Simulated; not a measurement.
# HfIr3: under pressure, part 3 of 4

This session takes HfIr3 and sets out to put it under pressure.

DFT PBEsol, scalar-relativistic, plane waves, PAW. The steps go on from the part before.

### Step 5. Relaxing at 10 GPa

At a set pressure the run lowers the enthalpy E + PV, so the energy alone may rise along the way.

input.yaml

```yaml
crystal:
  lattice:
    - [3.9126895094, 0.0, 0.0]
    - [0.0, 3.9126895094, 0.0]
    - [0.0, 0.0, 3.9126895094]
  atoms:
    - { symbol: Hf, position: [0.0, 0.0, 0.0] }
    - { symbol: Ir, position: [0.0, 0.5, 0.5] }
    - { symbol: Ir, position: [0.5, 0.0, 0.5] }
    - { symbol: Ir, position: [0.5, 0.5, 0.0] }
basis:
  ecutwfc: 420
kpoints:
  mp_grid: { grid: [12, 12, 12] }
hamiltonian:
  xc: pbesol
scf:
  occupations: { method: fermi_dirac, width: 0.15 }
output:
  forces: true
  stress: true
  eigenvalues: true
relax:
  adjacent_minimum: "off"
  f_tol: 0.001
  max_steps: 60
  cell: { stress_tol: 0.02, p_target: 10.0 }
```

Command:

```console
dft run input.yaml --threads 1 --pin off --max-ram 3072MiB --backend cpu --events-out ev --progress --plain --runs-dir out
```

The program printed:

```text
Warning: RAYON_NUM_THREADS=1 ignored (pool sized by the plan → 1); use --threads N
band count auto-derived: 48 (N_el = 77.0; filled up to band 39; 47 by the electrons, moments and atoms)
Engine: dft, aarch64-unknown-linux-gnu
Pseudopotentials: kind: paw
Pseudopotential: Hf, paw, valence charge 26, recommended cutoff 420 eV (normal), Hf.paw
Pseudopotential: Ir, paw, valence charge 17, recommended cutoff 420 eV (normal), Ir.paw
Functional definition: PBEsol
  exchange = pbesol_x
  correlation = pbesol_c
Crystal: 4 atoms, lattice volume = 59.900 Å³
Basis set: ecut = 420 eV, 1189 PW (Γ), exchange–correlation on 54×54×54 points (8 copies of the dense FFT grid, shifted against one another)
Bands: 48, of which v1, the nominal top of the filled ones, is band 39 counted from 1 (38 counted from 0)
Symmetry: 48 space group operations
Space group: Pm-3m (ITA 221), of the structure as read, at distance tolerance 3.9e-5 Å
k-points: 84 of 1728
Non-local potential: Hf, projectors of the file, l = 0: 3, l = 1: 2, l = 2: 2, l = 3: 3
Non-local potential: Ir, projectors of the file, l = 0: 3, l = 1: 2, l = 2: 2, l = 3: 1
PAW form: soft (Blöchl's): semilocal exchange-correlation on the pseudo side does not see the compensation charge
PAW frozen core: Hf, regenerated for the run's functional, and the local potential with it (the file was generated under x = pbe(κ = 0.804, μ = 0.2195149727645171), c = pbe(β = 0.06672455060314922))
PAW frozen core: Ir, regenerated for the run's functional, and the local potential with it (the file was generated under x = pbe(κ = 0.804, μ = 0.2195149727645171), c = pbe(β = 0.06672455060314922))
PAW one-centre angular grid: Hf, 590 points (default); XC on 64 Gauss nodes
PAW one-centre angular grid: Ir, 590 points (default); XC on 64 Gauss nodes
Initial density: superposition of atomic densities (neutral atoms: chi_scale 0, normalization atom), corrected by the library's trained network
Initial wavefunctions: pseudopotential atomic-orbital guess
Functional: x = pbesol(κ = 0.804, μ = 0.12345679012345678), c = pbesol(β = 0.046)
SCF iter   1: F=—  HF=-50998.332818 eV  |F-HF|=—  |Δ(HF+E_count)|=         —  Δρ=5.68e-3  dr2=1.66e-2  ethr=1.77e-3  ⟨swp⟩=5.7  Hψ=12970  notcnv=0
preconditioner: auto → Kerker (q_TF=auto, 2.845 Å⁻¹)  [metal: Δε(μ)=0.008 eV  Ē_g=13.222 eV  σ=0.150 eV  W_gap=0.01  n_scr=26 (ndim 8)  ℏωp=34.3 eV  f_vac=0.000  D(μ)=2.72/eV (n_scr^D=26)]
SCF iter   2: F=—  HF=-50998.332691 eV  |F-HF|=—  |Δ(HF+E_count)|=   1.27e-4  Δρ=3.17e-3  dr2=6.46e-3  ethr=2.15e-5  ⟨swp⟩=2.0  Hψ=5685  notcnv=0
SCF iter   3: F=—  HF=-50998.331839 eV  |F-HF|=—  |Δ(HF+E_count)|=   8.52e-4  Δρ=5.53e-4  dr2=1.91e-4  ethr=8.39e-6  ⟨swp⟩=2.3  Hψ=5209  notcnv=0
SCF iter   4: F=—  HF=-50998.331757 eV  |F-HF|=—  |Δ(HF+E_count)|=   8.18e-5  Δρ=2.99e-4  dr2=1.00e-4  ethr=2.47e-7  ⟨swp⟩=2.0  Hψ=6066  notcnv=0
SCF iter   5: F=—  HF=-50998.331720 eV  |F-HF|=—  |Δ(HF+E_count)|=   3.72e-5  Δρ=1.34e-4  dr2=2.44e-5  ethr=1.30e-7  ⟨swp⟩=2.3  Hψ=6286  notcnv=0
SCF iter   6: F=—  HF=-50998.331762 eV  |F-HF|=—  |Δ(HF+E_count)|=   4.18e-5  Δρ=3.05e-5  dr2=1.38e-6  ethr=3.17e-8  ⟨swp⟩=2.0  Hψ=6392  notcnv=0
SCF iter   7: F=-50998.331761 eV  HF=-50998.331761 eV  |F-HF|=3.06e-8  |Δ(HF+E_count)|=   4.84e-7  Δρ=4.69e-6  dr2=2.78e-8  ethr=1.30e-10  ⟨swp⟩=3.6  Hψ=16349  notcnv=0
SCF 1 converged in 7 iterations: F = -50998.331761 eV  dr2 = 2.78e-8
relax step   1: F+E_penalty+E_count = -50998.33176111 eV  Δ(F+E_penalty+E_count) = +0.000e0 eV  max|allowed force component| = 4.589e-29 eV/Å  Δτ_max = 0.0000 Å  P = +3.007 GPa  Ω = 59.900 Å³  (7 SCF iters, dr2 threshold 1.00e-7 eV, accepted)
Crystal: 4 atoms, lattice volume = 55.684 Å³
Basis set: ecut = 420 eV, 1045 PW (Γ), exchange–correlation on 54×54×54 points (8 copies of the dense FFT grid, shifted against one another)
Initial density: handed on by an earlier stage of this run
Initial wavefunctions: those handed on with the density
iter 1 solved again at ethr=3.09e-4 eV; its pass at ethr=3.10e-3 eV (dr2=2.38e-1 eV) is discarded
SCF iter   1: F=—  HF=-50997.965834 eV  |F-HF|=—  |Δ(HF+E_count)|=         —  Δρ=1.37e-2  dr2=2.39e-1  ethr=3.09e-4  ⟨swp⟩=1.0  Hψ=16523  notcnv=0
preconditioner: auto → Kerker (q_TF=auto, 2.880 Å⁻¹)  [metal: Δε(μ)=0.019 eV  Ē_g=13.782 eV  σ=0.150 eV  W_gap=0.03  n_scr=26 (ndim 8)  ℏωp=35.5 eV  f_vac=0.000  D(μ)=2.39/eV (n_scr^D=18)]
SCF iter   2: F=—  HF=-50997.938424 eV  |F-HF|=—  |Δ(HF+E_count)|=   2.74e-2  Δρ=8.19e-3  dr2=9.50e-2  ethr=3.09e-4  ⟨swp⟩=1.0  Hψ=4032  notcnv=0
SCF iter   3: F=—  HF=-50997.919894 eV  |F-HF|=—  |Δ(HF+E_count)|=   1.85e-2  Δρ=2.03e-3  dr2=4.91e-3  ethr=1.23e-4  ⟨swp⟩=2.0  Hψ=5037  notcnv=0
SCF iter   4: F=—  HF=-50997.917448 eV  |F-HF|=—  |Δ(HF+E_count)|=   2.45e-3  Δρ=1.26e-3  dr2=1.09e-3  ethr=6.37e-6  ⟨swp⟩=2.0  Hψ=6473  notcnv=0
SCF iter   5: F=—  HF=-50997.917227 eV  |F-HF|=—  |Δ(HF+E_count)|=   2.21e-4  Δρ=3.08e-4  dr2=2.59e-5  ethr=1.41e-6  ⟨swp⟩=2.0  Hψ=6995  notcnv=0
SCF iter   6: F=—  HF=-50997.917247 eV  |F-HF|=—  |Δ(HF+E_count)|=   1.99e-5  Δρ=4.56e-5  dr2=1.96e-6  ethr=3.37e-8  ⟨swp⟩=2.4  Hψ=5749  notcnv=0
SCF iter   7: F=—  HF=-50997.917248 eV  |F-HF|=—  |Δ(HF+E_count)|=   6.88e-7  Δρ=1.81e-5  dr2=2.23e-7  ethr=5.19e-10  ⟨swp⟩=5.6  Hψ=16307  notcnv=0
SCF iter   8: F=-50997.917248 eV  HF=-50997.917248 eV  |F-HF|=2.86e-9  |Δ(HF+E_count)|=   1.31e-7  Δρ=3.59e-6  dr2=7.37e-9  ethr=2.89e-10  ⟨swp⟩=4.2  Hψ=12094  notcnv=0
SCF 2 converged in 8 iterations: F = -50997.917248 eV  dr2 = 7.37e-9
relax step   2: F+E_penalty+E_count = -50997.91724761 eV  Δ(F+E_penalty+E_count) = +4.145e-1 eV  max|allowed force component| = 1.814e-29 eV/Å  Δτ_max = 0.0000 Å  P = +30.483 GPa  Ω = 55.684 Å³  energy of the carried Pulay correction = +2.069e-3 eV  (8 SCF iters, dr2 threshold 4.00e-7 eV, rejected (line search))
Crystal: 4 atoms, lattice volume = 58.768 Å³
iter 1 solved again at ethr=1.90e-4 eV; its pass at ethr=3.10e-3 eV (dr2=1.46e-1 eV) is discarded
SCF iter   1: F=—  HF=-50998.318638 eV  |F-HF|=—  |Δ(HF+E_count)|=         —  Δρ=1.03e-2  dr2=1.47e-1  ethr=1.90e-4  ⟨swp⟩=1.0  Hψ=16490  notcnv=0
preconditioner: auto → Kerker (q_TF=auto, 2.854 Å⁻¹)  [metal: Δε(μ)=0.009 eV  Ē_g=13.296 eV  σ=0.150 eV  W_gap=0.02  n_scr=26 (ndim 8)  ℏωp=34.6 eV  f_vac=0.000  D(μ)=2.71/eV (n_scr^D=26)]
SCF iter   2: F=—  HF=-50998.301839 eV  |F-HF|=—  |Δ(HF+E_count)|=   1.68e-2  Δρ=6.15e-3  dr2=5.82e-2  ethr=1.90e-4  ⟨swp⟩=1.0  Hψ=4032  notcnv=0
SCF iter   3: F=—  HF=-50998.290491 eV  |F-HF|=—  |Δ(HF+E_count)|=   1.13e-2  Δρ=1.48e-3  dr2=2.77e-3  ethr=7.55e-5  ⟨swp⟩=2.0  Hψ=5267  notcnv=0
SCF iter   4: F=—  HF=-50998.289136 eV  |F-HF|=—  |Δ(HF+E_count)|=   1.35e-3  Δρ=9.09e-4  dr2=5.69e-4  ethr=3.60e-6  ⟨swp⟩=2.0  Hψ=6493  notcnv=0
SCF iter   5: F=—  HF=-50998.289021 eV  |F-HF|=—  |Δ(HF+E_count)|=   1.15e-4  Δρ=2.36e-4  dr2=2.24e-5  ethr=7.39e-7  ⟨swp⟩=2.0  Hψ=6993  notcnv=0
SCF iter   6: F=—  HF=-50998.289059 eV  |F-HF|=—  |Δ(HF+E_count)|=   3.79e-5  Δρ=3.26e-5  dr2=7.00e-7  ethr=2.91e-8  ⟨swp⟩=2.0  Hψ=5802  notcnv=0
SCF iter   7: F=—  HF=-50998.289060 eV  |F-HF|=—  |Δ(HF+E_count)|=   5.38e-7  Δρ=1.34e-5  dr2=1.29e-7  ethr=9.09e-10  ⟨swp⟩=2.0  Hψ=6752  notcnv=0
SCF iter   8: F=—  HF=-50998.289060 eV  |F-HF|=—  |Δ(HF+E_count)|=   8.65e-8  Δρ=2.85e-6  dr2=5.06e-9  ethr=1.67e-10  ⟨swp⟩=2.0  Hψ=6970  notcnv=0
SCF iter   9: F=—  HF=-50998.289060 eV  |F-HF|=—  |Δ(HF+E_count)|=  9.39e-10  Δρ=8.08e-7  dr2=4.90e-10  ethr=6.57e-12  ⟨swp⟩=2.0  Hψ=6886  notcnv=0
SCF iter  10: F=—  HF=-50998.289060 eV  |F-HF|=—  |Δ(HF+E_count)|=  1.46e-10  Δρ=1.33e-7  dr2=1.03e-11  ethr=1.00e-12  ⟨swp⟩=2.0  Hψ=5792  notcnv=0
SCF iter  11: F=-50998.289060 eV  HF=-50998.289060 eV  |F-HF|=0.00e0  |Δ(HF+E_count)|=    0.00e0  Δρ=3.27e-8  dr2=3.43e-13  ethr=1.00e-12  ⟨swp⟩=5.0  Hψ=15445  notcnv=0
SCF 3 converged in 11 iterations: F = -50998.289060 eV  dr2 = 3.43e-13
relax step   3: F+E_penalty+E_count = -50998.28905952 eV  Δ(F+E_penalty+E_count) = +4.270e-2 eV  max|allowed force component| = 1.473e-29 eV/Å  Δτ_max = 0.0000 Å  P = +9.344 GPa  Ω = 58.768 Å³  energy of the carried Pulay correction = +5.413e-4 eV  (11 SCF iters, accepted)
Crystal: 4 atoms, lattice volume = 58.653 Å³
iter 1 solved again at ethr=2.62e-7 eV; its pass at ethr=3.10e-3 eV (dr2=2.02e-4 eV) is discarded
SCF iter   1: F=—  HF=-50998.282172 eV  |F-HF|=—  |Δ(HF+E_count)|=         —  Δρ=3.76e-4  dr2=1.94e-4  ethr=2.62e-7  ⟨swp⟩=2.1  Hψ=13828  notcnv=0
preconditioner: auto → Kerker (q_TF=auto, 2.855 Å⁻¹)  [metal: Δε(μ)=0.005 eV  Ē_g=13.360 eV  σ=0.150 eV  W_gap=0.01  n_scr=26 (ndim 8)  ℏωp=34.6 eV  f_vac=0.000  D(μ)=2.65/eV (n_scr^D=26)]
SCF iter   2: F=—  HF=-50998.282192 eV  |F-HF|=—  |Δ(HF+E_count)|=   1.93e-5  Δρ=2.24e-4  dr2=7.62e-5  ethr=2.52e-7  ⟨swp⟩=1.0  Hψ=4032  notcnv=0
SCF iter   3: F=—  HF=-50998.282177 eV  |F-HF|=—  |Δ(HF+E_count)|=   1.44e-5  Δρ=5.49e-5  dr2=3.71e-6  ethr=9.89e-8  ⟨swp⟩=2.1  Hψ=4800  notcnv=0
SCF iter   4: F=—  HF=-50998.282175 eV  |F-HF|=—  |Δ(HF+E_count)|=   2.00e-6  Δρ=3.41e-5  dr2=8.70e-7  ethr=4.82e-9  ⟨swp⟩=2.0  Hψ=6340  notcnv=0
iter 5 did not close the SCF: its close was put off for the readings that it lacked (scf_convergence_deferred on its scf_iter line)
SCF iter   5: F=-50998.282175 eV  HF=-50998.282175 eV  |F-HF|=2.35e-8  |Δ(HF+E_count)|=   1.69e-7  Δρ=8.27e-6  dr2=2.13e-8  ethr=1.13e-9  ⟨swp⟩=2.0  Hψ=7003  notcnv=0
SCF iter   6: F=-50998.282175 eV  HF=-50998.282175 eV  |F-HF|=1.16e-10  |Δ(HF+E_count)|=   1.36e-8  Δρ=1.18e-6  dr2=1.07e-9  ethr=2.77e-11  ⟨swp⟩=2.0  Hψ=11230  notcnv=0
SCF 4 converged in 6 iterations: F = -50998.282175 eV  dr2 = 1.07e-9
relax step   4: F+E_penalty+E_count = -50998.28217513 eV  Δ(F+E_penalty+E_count) = +6.884e-3 eV  max|allowed force component| = 1.039e-29 eV/Å  Δτ_max = 0.0000 Å  P = +10.025 GPa  Ω = 58.653 Å³  energy of the carried Pulay correction = +5.968e-4 eV  (6 SCF iters, dr2 threshold 4.00e-7 eV, accepted)
Crystal: 4 atoms, lattice volume = 58.657 Å³
iter 1 solved again at ethr=3.24e-10 eV; its pass at ethr=3.10e-3 eV (dr2=2.50e-7 eV) is discarded
SCF iter   1: F=—  HF=-50998.282395 eV  |F-HF|=—  |Δ(HF+E_count)|=         —  Δρ=1.36e-5  dr2=2.40e-7  ethr=3.24e-10  ⟨swp⟩=2.3  Hψ=14686  notcnv=0
preconditioner: auto → Kerker (q_TF=auto, 2.855 Å⁻¹)  [metal: Δε(μ)=0.005 eV  Ē_g=13.357 eV  σ=0.150 eV  W_gap=0.01  n_scr=26 (ndim 8)  ℏωp=34.6 eV  f_vac=0.000  D(μ)=2.65/eV (n_scr^D=26)]
SCF iter   2: F=—  HF=-50998.282436 eV  |F-HF|=—  |Δ(HF+E_count)|=   4.15e-5  Δρ=7.95e-6  dr2=9.05e-8  ethr=3.12e-10  ⟨swp⟩=1.0  Hψ=4032  notcnv=0
SCF iter   3: F=—  HF=-50998.282436 eV  |F-HF|=—  |Δ(HF+E_count)|=   1.60e-8  Δρ=2.04e-6  dr2=5.15e-9  ethr=1.18e-10  ⟨swp⟩=2.0  Hψ=4798  notcnv=0
iter 4 did not close the SCF: its close was put off for the readings that it lacked (scf_convergence_deferred on its scf_iter line)
SCF iter   4: F=-50998.282436 eV  HF=-50998.282436 eV  |F-HF|=6.55e-10  |Δ(HF+E_count)|=   3.23e-9  Δρ=1.28e-6  dr2=1.06e-9  ethr=6.68e-12  ⟨swp⟩=2.0  Hψ=6431  notcnv=0
iter 5 did not close the SCF: its close was put off for the readings that it lacked (scf_convergence_deferred on its scf_iter line)
SCF iter   5: F=-50998.282436 eV  HF=-50998.282436 eV  |F-HF|=3.64e-11  |Δ(HF+E_count)|=  2.04e-10  Δρ=2.64e-7  dr2=2.47e-11  ethr=1.37e-12  ⟨swp⟩=2.0  Hψ=7002  notcnv=0
SCF iter   6: F=-50998.282436 eV  HF=-50998.282436 eV  |F-HF|=7.28e-12  |Δ(HF+E_count)|=  1.46e-11  Δρ=5.82e-8  dr2=1.46e-12  ethr=1.00e-12  ⟨swp⟩=2.1  Hψ=9954  notcnv=0
SCF 5 converged in 6 iterations: F = -50998.282436 eV  dr2 = 1.46e-12
relax step   5: F+E_penalty+E_count = -50998.28243630 eV  Δ(F+E_penalty+E_count) = -2.612e-4 eV  max|allowed force component| = 1.052e-29 eV/Å  Δτ_max = 0.0000 Å  P = +10.000 GPa  Ω = 58.657 Å³  energy of the carried Pulay correction = +5.948e-4 eV  (6 SCF iters, dr2 threshold 1.57e-9 eV, accepted)
Initial wavefunctions: pseudopotential atomic-orbital guess (no wavefunctions were taken with the density)
iter 1 solved again at ethr=2.63e-8 eV; its pass at ethr=3.10e-3 eV (dr2=2.02e-5 eV) is discarded
SCF iter   1: F=—  HF=-50998.281757 eV  |F-HF|=—  |Δ(HF+E_count)|=         —  Δρ=5.91e-5  dr2=3.31e-7  ethr=2.63e-8  ⟨swp⟩=3.6  Hψ=24122  notcnv=0
SCF iter   2: F=—  HF=-50998.281792 eV  |F-HF|=—  |Δ(HF+E_count)|=   3.51e-5  Δρ=3.27e-5  dr2=1.46e-7  ethr=4.30e-10  ⟨swp⟩=2.1  Hψ=7184  notcnv=0
SCF iter   3: F=—  HF=-50998.281792 eV  |F-HF|=—  |Δ(HF+E_count)|=   2.40e-8  Δρ=1.73e-5  dr2=3.35e-8  ethr=1.90e-10  ⟨swp⟩=2.0  Hψ=4824  notcnv=0
SCF iter   4: F=—  HF=-50998.281792 eV  |F-HF|=—  |Δ(HF+E_count)|=   5.57e-9  Δρ=1.21e-6  dr2=7.29e-10  ethr=4.35e-11  ⟨swp⟩=2.0  Hψ=6035  notcnv=0
SCF iter   5: F=—  HF=-50998.281792 eV  |F-HF|=—  |Δ(HF+E_count)|=  8.00e-11  Δρ=2.69e-7  dr2=2.68e-11  ethr=1.00e-12  ⟨swp⟩=2.0  Hψ=7010  notcnv=0
SCF iter   6: F=-50998.281792 eV  HF=-50998.281792 eV  |F-HF|=1.46e-11  |Δ(HF+E_count)|=    0.00e0  Δρ=4.55e-8  dr2=4.03e-13  ethr=1.00e-12  ⟨swp⟩=5.1  Hψ=17020  notcnv=0
SCF 6 converged in 6 iterations: F = -50998.281792 eV  dr2 = 4.03e-13
relax step   6: F+E_penalty+E_count = -50998.28179211 eV  Δ(F+E_penalty+E_count) = +6.442e-4 eV  max|allowed force component| = 9.203e-30 eV/Å  Δτ_max = 0.0000 Å  P = +10.013 GPa  Ω = 58.657 Å³  stress off target by 1.28e-2 GPa  SCF on the basis re-selected at this cell (its energy is not comparable with the rows above)  (6 SCF iters)
basis re-selected at this cell: Δ(F+E_penalty+E_count) = +6.442e-4 eV, ΔP = +0.013 GPa vs the last step (what re-selecting the basis moved, of the pressure what is left beyond the Pulay correction that the steps carried, after the strain that the cell walked since its last selection, with what the two solves' SCF thresholds leave and, on support functions, any second-order correction that the steps lacked; it is no measure of the basis error at this ecutwfc). This SCF's stress stands 1.28e-2 GPa from its target on what of the cell is left free (relax.cell.stress_tol is 2.00e-2 GPa) and its largest allowed force component is 9.20e-30 eV/Å (relax.f_tol is 1.00e-3 eV/Å): within both
SCF converged after 6 iterations
Free energy (F): -50998.281792 eV
Harris-Foulkes:  -50998.281792 eV  (|F-HF|=1.46e-11)
Internal energy: -50998.083979 eV  (E = F + TS)
E sigma→0 (E₀):  -50998.182885 eV
Entropy (-TS):   -0.197813 eV (-49.453 meV/atom)
Fermi energy:    25.635105 eV
--- Per-component energies (eV) ---
  E_band       = -18.909553
  E_kinetic    = 2303.501660
  E_local      = -7686.940639  (includes V_loc(G=0)·N_el)
  E_nonlocal   = -1008.762840
  E_hartree    = 3416.837135
  E_xc         = -1102.107527
  E_vxc        = -1171.492162  (∫ρ·V_xc dr)
  E_paw        = -34075.828002  (= ΣΔE_a)
  E_vpaw       = 711.110007  (= ΣTr[D̂ρ^β])
  E_aug_tail   = 0.000171  (compensation charges beyond the density's cutoff)
  E_ewald      = -12846.830883
  E_core_change = 2.046946  (= ΣΔE_core)
  E_smearing   = -0.197813  (= −TS)
  E_closure    = -0.000000  (closes the sum)
  Σ components = -50998.281792   (vs F -50998.281792, Δ=0.00e0)
--- Forces (eV/Å), atoms counted from 1 ---
  atom   1  Hf    -0.00000000     0.00000000    -0.00000000
  atom   2  Ir     0.00000000     0.00000000     0.00000000
  atom   3  Ir    -0.00000000    -0.00000000    -0.00000000
  atom   4  Ir     0.00000000     0.00000000     0.00000000
  max |Σ_I F_I| component: 7.10e-30 eV/Å
--- Stress (GPa, compression-positive) ---
       10.012806       0.000000      -0.000000
        0.000000      10.012806      -0.000000
       -0.000000      -0.000000      10.012806
  P = ⅓ Tr σ = 10.0128 GPa (100.128 kbar)
--- Band table (eV; the first three rows and the last of 84) ---
  k-point 0: bands = ["-66.4087", "-66.3523", "-66.3523", "-35.3758", "-23.5086", "-23.5086", "-23.5086", "-23.1923", "-23.1923", "-23.1923", "-23.0332", "-23.0332", "-23.0332", "-4.1520", "-4.1520", "-4.1520", "14.6996", "14.6996", "14.6996", "14.7058", "14.7058", "14.7058", "14.7103", "15.7679", "18.8864", "18.9251", "18.9251", "19.5426", "19.5426", "19.5426", "23.2038", "23.2038", "23.2038", "25.6158", "25.6158", "27.0213", "27.6311", "27.6311", "27.6311", "28.5986", "28.5986", "28.5986", "30.6037", "30.6037", "32.6338", "32.6338", "32.6338", "37.0901"]
  k-point 1: bands = ["-66.4079", "-66.3532", "-66.3523", "-35.3759", "-23.5040", "-23.5040", "-23.5008", "-23.1936", "-23.1936", "-23.1927", "-23.0416", "-23.0366", "-23.0366", "-4.1599", "-4.1536", "-4.1536", "14.6982", "14.6991", "14.6991", "14.7040", "14.7057", "14.7057", "14.7094", "15.8766", "18.9482", "18.9939", "19.0131", "19.5858", "19.6160", "19.6160", "23.1275", "23.2536", "23.2536", "25.5175", "25.6298", "26.9102", "26.9814", "26.9814", "27.6315", "28.0553", "29.0235", "29.0235", "30.5230", "30.6618", "32.6115", "32.6117", "32.6117", "36.1821"]
  k-point 2: bands = ["-66.4054", "-66.3557", "-66.3523", "-35.3760", "-23.4907", "-23.4907", "-23.4778", "-23.1980", "-23.1980", "-23.1939", "-23.0662", "-23.0458", "-23.0458", "-4.1816", "-4.1580", "-4.1580", "14.6944", "14.6977", "14.6977", "14.6991", "14.7053", "14.7053", "14.7071", "16.1959", "19.0924", "19.2171", "19.2701", "19.7126", "19.8343", "19.8343", "22.9115", "23.3937", "23.3937", "25.2347", "25.6618", "25.9766", "25.9766", "26.5839", "26.9029", "27.6325", "29.2205", "29.2205", "30.2988", "30.5124", "32.5558", "32.8515", "32.8515", "35.1902"]
  k-point 83: bands = ["-66.3709", "-66.3709", "-66.3709", "-35.3727", "-23.6775", "-23.4469", "-23.4469", "-23.4469", "-23.0734", "-23.0734", "-23.0279", "-23.0279", "-23.0279", "-4.1911", "-4.1911", "-4.1911", "14.6991", "14.6991", "14.6991", "14.7046", "14.7046", "14.7046", "14.7050", "18.6484", "18.6484", "18.6484", "19.2383", "22.3029", "22.3029", "22.3029", "23.1288", "23.1288", "23.1288", "23.8365", "23.8365", "25.3803", "26.4778", "26.4778", "26.4778", "27.0634", "27.0634", "27.0634", "29.7334", "29.7334", "29.7334", "31.5278", "31.5278", "36.1801"]
--- Relaxed structure (5 steps of the walk, 4 accepted, 1 SCFs on fresh bases) ---
  F+E_penalty+E_count = -50998.28179211 eV   max|allowed force component| = 9.203e-30 eV/Å   (the final SCF, on the basis selected at the relaxed cell)
  cell:  # Å, volume = 58.6570 Å³
    - [3.8854387943347892, -7.703719777548943e-34, -2.5679065925163143e-34]
    - [-1.0271626370065257e-33, 3.8854387943347892, 3.209883240645393e-35]
    - [-3.851859888774472e-34, 9.62964972193618e-35, 3.8854387943347892]
  atoms:
    - { symbol: Hf, position: [-4.590443174361111e-48, 1.4937156361016316e-48, -1.821604434270282e-48] }
    - { symbol: Ir, position: [-6.85296871667639e-48, 0.5, 0.5] }
    - { symbol: Ir, position: [0.5, -1.2588721784534241e-48, 0.5] }
    - { symbol: Ir, position: [0.5, 0.5, 2.3146142389398414e-48] }
```

Run time: 97 s. Hardware: 1 thread of Arm Neoverse V1, shared host; peak memory 0.47 GiB.

Relaxation path:

```
step  E - E(step 1) (eV/cell)  largest force component (eV/Å)  pressure (GPa)  volume (Å³)
   1                   0.0000                          0.0000            3.01        59.90
   2                   0.4145                          0.0000           30.48        55.68
   3                   0.0427                          0.0000            9.34        58.77
   4                   0.0496                          0.0000           10.03        58.65
   5                   0.0493                          0.0000           10.00        58.66
   6                   0.0500                          0.0000           10.01        58.66
```

Step 1 is the start. Step 6 repeats the geometry before it on a plane-wave basis chosen anew for that cell, so its energy need not be comparable with the rows above. Step 2 was tried and not accepted.

«Before» is this run's own start.

|  | before | after | change |
| --- | --- | --- | --- |
| a (Å) | 3.913 | 3.885 | -0.7 % |
| b (Å) | 3.913 | 3.885 | -0.7 % |
| c (Å) | 3.913 | 3.885 | -0.7 % |
| volume (Å³/atom) | 14.97 | 14.66 | -2.1 % |
| shortest distance (Å) | 2.767 | 2.747 | -0.7 % |
| space group (0.01 Å) | Pm-3m | Pm-3m | same |

The run keeps the 48 symmetry operations of the start, so it could not have lowered the symmetry.

(Continued in part 4 of 4.)
